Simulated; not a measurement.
# Co3Ge2: convergence and cost, part 2 of 4

The task, for Co3Ge2: test the smearing width on a coarse mesh.

DFT r2SCAN, scalar-relativistic, plane waves, PAW.

### 4 Smearing width on a coarse mesh set to Gaussian 0.05 eV

input.yaml reads:

```yaml
crystal:
  lattice:
    - [3.9024008337, 0.0, 0.0]
    - [-1.9512004168, 3.3795782577, 0.0]
    - [0.0, 0.0, 4.84032033]
  atoms:
    - { symbol: Co, position: [0.6666666667, 0.3333333333, 0.24226979], spin: 1.47 }
    - { symbol: Co, position: [0.6666666667, 0.3333333333, 0.75773021], spin: 1.47 }
    - { symbol: Co, position: [0.0, 0.0, 0.5], spin: 0.65 }
    - { symbol: Ge, position: [0.0, 0.0, 0.0] }
    - { symbol: Ge, position: [0.3333333333, 0.6666666667, 0.5] }
basis:
  ecutwfc: 500
kpoints:
  mp_grid: { grid: [6, 6, 4] }
hamiltonian:
  xc: r2scan
scf:
  occupations: { method: gaussian, width: 0.05 }
output:
  forces: true
  stress: true
  eigenvalues: true
  populations: true
magnetization:
  spin_polarized: true
```

The run is started by

```sh
dft run input.yaml --threads 1 --pin off --max-ram 2560MiB --backend cpu --events-out ev --progress --plain --runs-dir out
```

The log of the run:

```text
Warning: RAYON_NUM_THREADS=1 ignored (pool sized by the plan → 1); use --threads N
Engine: dft, x86_64-unknown-linux-gnu
Pseudopotentials: kind: paw
Pseudopotential: Co, paw, valence charge 17, recommended cutoff 500 eV (meta_gga), Co.paw
Pseudopotential: Ge, paw, valence charge 14, recommended cutoff 500 eV (meta_gga), Ge.paw
Functional definition: r2SCAN
  parameter k0 = 0.174
  parameter k1 = 0.065
  parameter a1 = 4.9479
  exchange = r2scan_x(k0 = k0, k1 = k1, a1 = a1)
  correlation = r2scan_c
Crystal: 5 atoms, lattice volume = 63.836 Å³
Basis set: ecut = 500 eV, 1607 PW (Γ), exchange–correlation on 120×120×144 points (64 copies of the dense FFT grid, shifted against one another)
Bands: 50, of which v1, the nominal top of the filled ones, is band 40 counted from 1 (39 counted from 0)
Symmetry: 12 space group operations
Space group: P-6m2 (ITA 187), of the structure as read, at distance tolerance 4.0e-5 Å
Magnetic group: BNS 187.209 (UNI 1439), of the structure as read, at distance tolerance 4.0e-5 Å
k-points: 21 of 144 (time reversal used)
Non-local potential: Co, projectors of the file, l = 0: 3, l = 1: 2, l = 2: 3, l = 3: 1
Non-local potential: Ge, projectors of the file, l = 0: 2, l = 1: 2, l = 2: 3, l = 3: 1
PAW form: soft (Blöchl's): semilocal exchange-correlation on the pseudo side does not see the compensation charge
PAW frozen core: Co, regenerated for the run's functional (the file was generated under x = pbe(κ = 0.804, μ = 0.2195149727645171), c = pbe(β = 0.06672455060314922))
PAW frozen core: Ge, regenerated for the run's functional (the file was generated under x = pbe(κ = 0.804, μ = 0.2195149727645171), c = pbe(β = 0.06672455060314922))
PAW one-centre angular grid: Co, 590 points (default); XC on 160 Gauss nodes
PAW one-centre angular grid: Ge, 590 points (default); XC on 160 Gauss nodes
Initial density: superposition of atomic densities (chi_scale 0.1, normalization cell)
Starting moments: Σ|m| = 3.59 μB on 3 of 5 sites
Initial wavefunctions: pseudopotential atomic-orbital guess
Functional: x = r2scan, c = r2scan; τ floored in thin density (d = 2e-4 eV/Å³)
iter 1 solved again at ethr=1.93e-3 eV; its pass at ethr=3.10e-3 eV (dr2=1.52e0 eV) is discarded
SCF iter   1: F=—  HF=-23996.556012 eV  |F-HF|=—  |Δ(HF+E_count)|=         —  Δρ=5.53e-2 (↑2.15e-2 ↓5.53e-2)  dr2=1.76e0  dr2_τ=2.82e-2  dr2_m=4.70e-1  M=3.598 μB ∫|m|=4.042 μB  β_m=1.00  ethr=1.93e-3  ⟨swp⟩=3.0  Hψ=10953  notcnv=0
Mixer restart at iter 1: flushing history
preconditioner: auto → Kerker (q_TF=auto, 2.827 Å⁻¹)  [metal: Δε(μ)=0.016 eV  Ē_g=15.964 eV  σ=0.050 eV  W_gap=0.18  n_scr=22 (ndim 8)  ℏωp=34.5 eV  f_vac=0.000  D(μ)=7.36/eV (n_scr^D=108)]
spin=Collinear: Kerker preconditioning applied to the charge; magnetization (m = ρ↑ − ρ↓) channel mixes plain (no charge-response kernel on spin).
SCF iter   2: F=—  HF=-23996.639939 eV  |F-HF|=—  |Δ(HF+E_count)|=   8.39e-2  Δρ=2.13e-2 (↑2.13e-2 ↓1.95e-2)  dr2=1.45e0  dr2_τ=7.18e-3  dr2_m=1.01e-2  M=3.536 μB ∫|m|=4.170 μB  β_m=1.00  ethr=1.93e-3  ⟨swp⟩=3.2  Hψ=3636  notcnv=0  defer=131  κ⁻¹=1.0e0(r=1)
SCF iter   3: F=—  HF=-23997.860942 eV  |F-HF|=—  |Δ(HF+E_count)|=    1.22e0  Δρ=1.87e-2 (↑1.86e-2 ↓1.87e-2)  dr2=1.39e0  dr2_τ=1.64e-3  dr2_m=2.33e-3  M=3.500 μB ∫|m|=4.176 μB  β_m=1.00  ethr=1.84e-3  ⟨swp⟩=2.0  Hψ=2676  notcnv=0  defer=180  κ⁻¹=6.5e-3(r=2)
SCF iter   4: F=—  HF=-24000.323773 eV  |F-HF|=—  |Δ(HF+E_count)|=    2.46e0  Δρ=1.24e-2 (↑1.20e-2 ↓1.24e-2)  dr2=8.69e-1  dr2_τ=1.74e-3  dr2_m=4.83e-4  M=3.396 μB ∫|m|=4.128 μB  β_m=1.00  ethr=1.77e-3  ⟨swp⟩=2.7  Hψ=3134  notcnv=0  defer=180  κ⁻¹=4.4e-3(r=3)
SCF iter   5: F=—  HF=-23999.254707 eV  |F-HF|=—  |Δ(HF+E_count)|=    1.07e0  Δρ=1.15e-2 (↑1.15e-2 ↓9.66e-3)  dr2=1.94e-1  dr2_τ=4.46e-3  dr2_m=6.82e-3  M=3.127 μB ∫|m|=3.975 μB  β_m=1.00  ethr=1.10e-3  ⟨swp⟩=3.0  Hψ=4147  notcnv=0  defer=167  κ⁻¹=4.0e-3(r=4)
SCF iter   6: F=—  HF=-24000.220549 eV  |F-HF|=—  |Δ(HF+E_count)|=         —  Δρ=7.93e-3 (↑7.93e-3 ↓7.71e-3)  dr2=7.87e-2  dr2_τ=9.05e-4  dr2_m=4.02e-3  M=3.043 μB ∫|m|=3.819 μB  β_m=1.00  ethr=2.45e-4  ⟨swp⟩=3.0  Hψ=4400  notcnv=0  defer=173
Mixer restart at iter 6: flushing history
SCF iter   7: F=—  HF=-24000.283422 eV  |F-HF|=—  |Δ(HF+E_count)|=   6.29e-2  Δρ=7.12e-3 (↑6.78e-3 ↓7.12e-3)  dr2=7.38e-2  dr2_τ=1.12e-3  dr2_m=7.40e-4  M=3.054 μB ∫|m|=3.806 μB  β_m=1.00  ethr=9.97e-5  ⟨swp⟩=2.0  Hψ=2395  notcnv=0  defer=173  κ⁻¹=1.0e0(r=1)
SCF iter   8: F=—  HF=-24000.333855 eV  |F-HF|=—  |Δ(HF+E_count)|=   5.04e-2  Δρ=5.73e-3 (↑4.63e-3 ↓5.73e-3)  dr2=4.93e-2  dr2_τ=7.27e-4  dr2_m=4.18e-4  M=3.071 μB ∫|m|=3.810 μB  β_m=1.00  ethr=9.35e-5  ⟨swp⟩=2.0  Hψ=2419  notcnv=0  defer=173  κ⁻¹=3.2e-1(r=2)
SCF iter   9: F=—  HF=-24000.359864 eV  |F-HF|=—  |Δ(HF+E_count)|=   2.60e-2  Δρ=1.91e-3 (↑1.91e-3 ↓1.73e-3)  dr2=6.37e-3  dr2_τ=9.31e-5  dr2_m=5.03e-5  M=3.110 μB ∫|m|=3.845 μB  β_m=1.00  ethr=6.24e-5  ⟨swp⟩=2.0  Hψ=4044  notcnv=0  defer=173  κ⁻¹=6.2e-3(r=3)
SCF iter  10: F=—  HF=-24000.360102 eV  |F-HF|=—  |Δ(HF+E_count)|=   2.38e-4  Δρ=1.33e-3 (↑1.09e-3 ↓1.33e-3)  dr2=2.26e-3  dr2_τ=3.60e-5  dr2_m=1.30e-4  M=3.101 μB ∫|m|=3.839 μB  β_m=1.00  ethr=8.06e-6  ⟨swp⟩=2.0  Hψ=3625  notcnv=0  defer=176  κ⁻¹=4.2e-3(r=4)
SCF iter  11: F=—  HF=-24000.360657 eV  |F-HF|=—  |Δ(HF+E_count)|=   5.55e-4  Δρ=1.09e-3 (↑9.68e-4 ↓1.09e-3)  dr2=1.61e-3  dr2_τ=1.79e-5  dr2_m=1.27e-5  M=3.090 μB ∫|m|=3.827 μB  β_m=1.00  ethr=2.86e-6  ⟨swp⟩=2.0  Hψ=3523  notcnv=0  defer=176  κ⁻¹=3.2e-3(r=5)
SCF iter  12: F=—  HF=-24000.361264 eV  |F-HF|=—  |Δ(HF+E_count)|=   6.06e-4  Δρ=7.15e-4 (↑7.15e-4 ↓6.47e-4)  dr2=9.29e-4  dr2_τ=5.54e-6  dr2_m=1.21e-5  M=3.081 μB ∫|m|=3.817 μB  β_m=1.00  ethr=2.04e-6  ⟨swp⟩=1.8  Hψ=2353  notcnv=0  defer=177  κ⁻¹=7.5e-4(r=6)
SCF iter  13: F=—  HF=-24000.361670 eV  |F-HF|=—  |Δ(HF+E_count)|=   4.06e-4  Δρ=4.95e-4 (↑2.53e-4 ↓4.95e-4)  dr2=1.78e-4  dr2_τ=1.72e-6  dr2_m=2.75e-5  M=3.064 μB ∫|m|=3.802 μB  β_m=1.00  ethr=1.18e-6  ⟨swp⟩=2.0  Hψ=3290  notcnv=0  defer=177  κ⁻¹=2.2e-4(r=7)
SCF iter  14: F=—  HF=-24000.361663 eV  |F-HF|=—  |Δ(HF+E_count)|=   6.29e-6  Δρ=2.37e-4 (↑2.30e-4 ↓2.37e-4)  dr2=8.06e-5  dr2_τ=4.68e-7  dr2_m=5.04e-7  M=3.059 μB ∫|m|=3.797 μB  β_m=1.00  ethr=2.26e-7  ⟨swp⟩=2.0  Hψ=2826  notcnv=0  defer=178  κ⁻¹=1.0e-4(r=8)
SCF iter  15: F=—  HF=-24000.361805 eV  |F-HF|=—  |Δ(HF+E_count)|=   1.41e-4  Δρ=1.96e-4 (↑1.37e-4 ↓1.96e-4)  dr2=5.28e-5  dr2_τ=1.74e-7  dr2_m=7.99e-7  M=3.056 μB ∫|m|=3.795 μB  β_m=1.00  ethr=1.02e-7  ⟨swp⟩=2.0  Hψ=2617  notcnv=0  defer=177  κ⁻¹=2.7e-5(r=8)
SCF iter  16: F=—  HF=-24000.361877 eV  |F-HF|=—  |Δ(HF+E_count)|=   7.21e-5  Δρ=1.15e-4 (↑8.09e-5 ↓1.15e-4)  dr2=1.99e-5  dr2_τ=1.46e-7  dr2_m=4.33e-7  M=3.053 μB ∫|m|=3.792 μB  β_m=1.00  ethr=6.68e-8  ⟨swp⟩=2.0  Hψ=3218  notcnv=0  defer=177  κ⁻¹=1.1e-5(r=8)
SCF iter  17: F=—  HF=-24000.361891 eV  |F-HF|=—  |Δ(HF+E_count)|=   1.47e-5  Δρ=9.74e-5 (↑5.77e-5 ↓9.74e-5)  dr2=6.56e-6  dr2_τ=9.63e-8  dr2_m=5.03e-7  M=3.051 μB ∫|m|=3.790 μB  β_m=1.00  ethr=2.52e-8  ⟨swp⟩=2.0  Hψ=3736  notcnv=0  defer=177  κ⁻¹=3.5e-5(r=8)
SCF iter  18: F=—  HF=-24000.361894 eV  |F-HF|=—  |Δ(HF+E_count)|=   2.23e-6  Δρ=4.62e-5 (↑4.16e-5 ↓4.62e-5)  dr2=2.53e-6  dr2_τ=2.35e-8  dr2_m=9.52e-8  M=3.051 μB ∫|m|=3.790 μB  β_m=1.00  ethr=8.30e-9  ⟨swp⟩=2.0  Hψ=3750  notcnv=0  defer=177  κ⁻¹=3.5e-5(r=8)
SCF iter  19: F=—  HF=-24000.361895 eV  |F-HF|=—  |Δ(HF+E_count)|=   9.47e-7  Δρ=4.01e-5 (↑2.42e-5 ↓4.01e-5)  dr2=1.30e-6  dr2_τ=1.06e-8  dr2_m=5.51e-8  M=3.051 μB ∫|m|=3.790 μB  β_m=1.00  ethr=3.20e-9  ⟨swp⟩=2.0  Hψ=3228  notcnv=0  defer=177  κ⁻¹=6.8e-5(r=8)
SCF iter  20: F=—  HF=-24000.361898 eV  |F-HF|=—  |Δ(HF+E_count)|=   3.64e-6  Δρ=1.30e-5 (↑1.05e-5 ↓1.30e-5)  dr2=1.89e-7  dr2_τ=4.38e-9  dr2_m=1.59e-8  M=3.049 μB ∫|m|=3.789 μB  β_m=1.00  ethr=1.65e-9  ⟨swp⟩=2.1  Hψ=3743  notcnv=0  defer=177  κ⁻¹=4.5e-5(r=8)
SCF iter  21: F=—  HF=-24000.361898 eV  |F-HF|=—  |Δ(HF+E_count)|=   2.21e-7  Δρ=8.84e-6 (↑8.58e-6 ↓8.84e-6)  dr2=8.53e-8  dr2_τ=1.67e-9  dr2_m=6.11e-9  M=3.049 μB ∫|m|=3.788 μB  β_m=1.00  ethr=2.39e-10  ⟨swp⟩=2.0  Hψ=3730  notcnv=0  defer=177  κ⁻¹=3.9e-4(r=8)
SCF iter  22: F=—  HF=-24000.361899 eV  |F-HF|=—  |Δ(HF+E_count)|=   8.75e-7  Δρ=5.26e-6 (↑4.75e-6 ↓5.26e-6)  dr2=2.86e-8  dr2_τ=8.99e-10  dr2_m=4.33e-10  M=3.049 μB ∫|m|=3.789 μB  β_m=1.00  ethr=1.08e-10  ⟨swp⟩=2.0  Hψ=3691  notcnv=0  defer=177  κ⁻¹=7.5e-5(r=8)
SCF iter  23: F=—  HF=-24000.361899 eV  |F-HF|=—  |Δ(HF+E_count)|=   4.23e-7  Δρ=3.80e-6 (↑2.91e-6 ↓3.80e-6)  dr2=1.25e-8  dr2_τ=2.16e-10  dr2_m=3.13e-10  M=3.049 μB ∫|m|=3.789 μB  β_m=1.00  ethr=3.62e-11  ⟨swp⟩=2.2  Hψ=3752  notcnv=0  defer=177  κ⁻¹=2.1e-5(r=8)
SCF iter  24: F=—  HF=-24000.361899 eV  |F-HF|=—  |Δ(HF+E_count)|=   2.97e-8  Δρ=2.18e-6 (↑2.14e-6 ↓2.18e-6)  dr2=4.29e-9  dr2_τ=4.84e-11  dr2_m=2.97e-10  M=3.049 μB ∫|m|=3.788 μB  β_m=1.00  ethr=1.58e-11  ⟨swp⟩=2.0  Hψ=3709  notcnv=0  defer=177  κ⁻¹=3.2e-5(r=8)
SCF iter  25: F=-24000.361899 eV  HF=-24000.361899 eV  |F-HF|=2.20e-8  |Δ(HF+E_count)|=   2.65e-8  Δρ=6.37e-6 (↑2.48e-6 ↓6.37e-6)  dr2=3.53e-8  dr2_τ=1.53e-10  dr2_m=3.21e-9  M=3.049 μB ∫|m|=3.788 μB  ethr=5.43e-12  ⟨swp⟩=7.3  Hψ=7971  notcnv=0
SCF 1 converged in 25 iterations: F = -24000.361899 eV  dr2 = 3.53e-8
this state was not tested for a lower state beside it, because the mixer in use, unlike msr1, does not test its closes by its own steps (another_mixer; see scf.mixing.algorithm and scf.lower_state_search)
SCF converged after 25 iterations
Magnetization: 3.0488 μB (41.0244 up, 37.9756 down)
Absolute magnetization: 3.7893 μB (∫|ρ↑−ρ↓|, with the PAW one-centre terms)
Spin contamination: 0.1501 ħ² per cell (⟨S²⟩ above its minimum at these occupations)
Per-site moments (μB) at R_I (Å): [(1.3605076551165254, 0.9674472966525105), (1.3605076551165256, 0.9674472966525105), (0.6504576089814782, 0.9293840208721437), (-0.044068925081388585, 0.9983160680625), (-0.036165148929352714, 0.9293840208721437)]
Free energy (F): -24000.361899 eV
Harris-Foulkes:  -24000.361899 eV  (|F-HF|=2.20e-8)
Internal energy: -24000.357706 eV  (E = F + TS)
E sigma→0 (E₀):  -24000.359802 eV
Entropy (-TS):   -0.004194 eV (-0.839 meV/atom)
Fermi energy:    16.030091 eV
--- Per-component energies (eV) ---
  E_band       = -1028.853270
  E_kinetic    = 1592.902281
  E_local      = -13756.864259  (includes V_loc(G=0)·N_el)
  E_nonlocal   = 2223.021595
  E_hartree    = 5940.389818
  E_xc         = -612.782089
  E_vxc        = -828.597270  (∫ρ·V_xc dr)
  E_paw        = -8650.050341  (= ΣΔE_a)
  E_vpaw       = -2192.187673  (= ΣTr[D̂ρ^β])
  E_aug_tail   = 0.000141  (compensation charges beyond the density's cutoff)
  E_vtau       = 52.076468  (kinetic-family band-sum trace: ∫τ·v_τ [+ j·A + Jᵃ·Aᵃ] dr)
  E_ewald      = -10733.917700
  E_core_change = -3.057150  (= ΣΔE_core)
  E_smearing   = -0.004194  (= −TS)
  E_closure    = -0.000000  (closes the sum)
  Σ components = -24000.361899   (vs F -24000.361899, Δ=0.00e0)
--- Forces (eV/Å), atoms counted from 1 ---
  atom   1  Co    -0.00000000     0.00000000    -0.01847871
  atom   2  Co    -0.00000000     0.00000000     0.01847871
  atom   3  Co    -0.00000000     0.00000000     0.00000000
  atom   4  Ge     0.00000000    -0.00000000     0.00000000
  atom   5  Ge     0.00000000     0.00000000     0.00000000
  max |Σ_I F_I| component: 1.34e-16 eV/Å
--- Stress (GPa, compression-positive) ---
        0.250947      -0.000000       0.000000
       -0.000000       0.250947       0.000000
        0.000000       0.000000       0.256867
  P = ⅓ Tr σ = 0.2529 GPa (2.529 kbar)
--- Band table (eV; the first three rows and the last of 42) ---
  k-point 0 ↑: bands = ["-83.4219", "-83.3942", "-82.7527", "-45.5957", "-45.3588", "-45.1503", "-45.1503", "-45.1216", "-45.1216", "-44.6561", "-44.6561", "-44.5515", "-9.2032", "-9.1612", "-9.1612", "-9.0893", "-9.0893", "-8.9836", "-8.9732", "-8.9732", "-8.9638", "-8.9638", "3.1141", "7.9642", "10.1813", "11.0436", "11.0436", "12.0757", "12.4559", "12.4559", "12.7369", "12.7369", "13.6288", "13.6288", "14.3820", "14.3820", "14.9542", "14.9542", "15.3550", "16.2622", "18.3866", "18.3866", "19.7350", "19.9318", "19.9318", "20.8550", "22.3726", "22.9916", "22.9916", "26.2371"]
  k-point 1 ↑: bands = ["-83.4185", "-83.3977", "-82.7526", "-45.5649", "-45.3900", "-45.1463", "-45.1463", "-45.1258", "-45.1258", "-44.6561", "-44.6561", "-44.5517", "-9.2028", "-9.1606", "-9.1606", "-9.0903", "-9.0903", "-8.9797", "-8.9727", "-8.9727", "-8.9636", "-8.9636", "3.5003", "6.5984", "11.1708", "11.1708", "11.2136", "12.3084", "12.3084", "12.4314", "12.8303", "12.8303", "13.3284", "13.3284", "14.5803", "14.5803", "14.8513", "14.8816", "14.8816", "16.8085", "18.8723", "18.8723", "19.7218", "20.0303", "20.0303", "20.2980", "22.3923", "22.3923", "23.0644", "24.2343"]
  k-point 2 ↑: bands = ["-83.4130", "-83.4031", "-82.7526", "-45.5134", "-45.4419", "-45.1381", "-45.1381", "-45.1340", "-45.1340", "-44.6560", "-44.6560", "-44.5519", "-9.2024", "-9.1600", "-9.1600", "-9.0913", "-9.0913", "-8.9758", "-8.9720", "-8.9720", "-8.9636", "-8.9636", "4.2926", "5.2207", "11.3547", "11.3547", "11.8161", "12.0926", "12.0926", "12.9879", "13.0163", "13.0163", "13.0350", "13.0350", "14.2518", "14.6975", "14.6975", "14.8056", "14.8056", "17.2736", "18.9624", "19.5922", "19.5922", "20.0667", "20.0667", "21.8500", "21.9361", "21.9361", "22.6873", "22.8816"]
  k-point 20 ↓: bands = ["-81.7187", "-81.2746", "-81.2636", "-43.6302", "-43.6269", "-43.5754", "-43.2151", "-43.1340", "-43.1310", "-43.1288", "-43.1253", "-43.1178", "-9.2051", "-9.1778", "-9.1765", "-9.1065", "-9.1016", "-8.9888", "-8.9884", "-8.9783", "-8.9778", "-8.9766", "6.4086", "7.0529", "9.6167", "10.5681", "10.8645", "11.2682", "12.7409", "14.0250", "14.1795", "14.2820", "14.3251", "14.8504", "15.1539", "15.3415", "15.6055", "15.8141", "15.8487", "16.3169", "16.8501", "17.0604", "17.8185", "22.0818", "23.1735", "24.3704", "25.2382", "25.5912", "26.1213", "27.4108"]
--- Löwdin populations: 5 sites ---
  site symbol       q [e]    m [muB]
     0     Co     16.4778     1.3551
     1     Co     16.4778     1.3551
     2     Co     16.6301     0.6376
     3     Ge     14.4658    -0.0938
     4     Ge     14.4164    -0.1041
  spilling = 0.006736 (of n_electrons = 79.000000)
```

Run time: 65 s. Hardware: 1 thread of Intel Xeon at 2.70GHz, shared host; peak memory 0.57 GiB.

Result: -4800.0720 eV/atom at zero smearing, pressure 0.25 GPa, largest force 0.018 eV/Å and no gap on the mesh. Site moments in spheres: Co +1.36 (×2), Co +0.65 μB; cell moment 3.05 μB. The log warns that the state wasn't tested for a lower one.

[end of part 2 of 4]
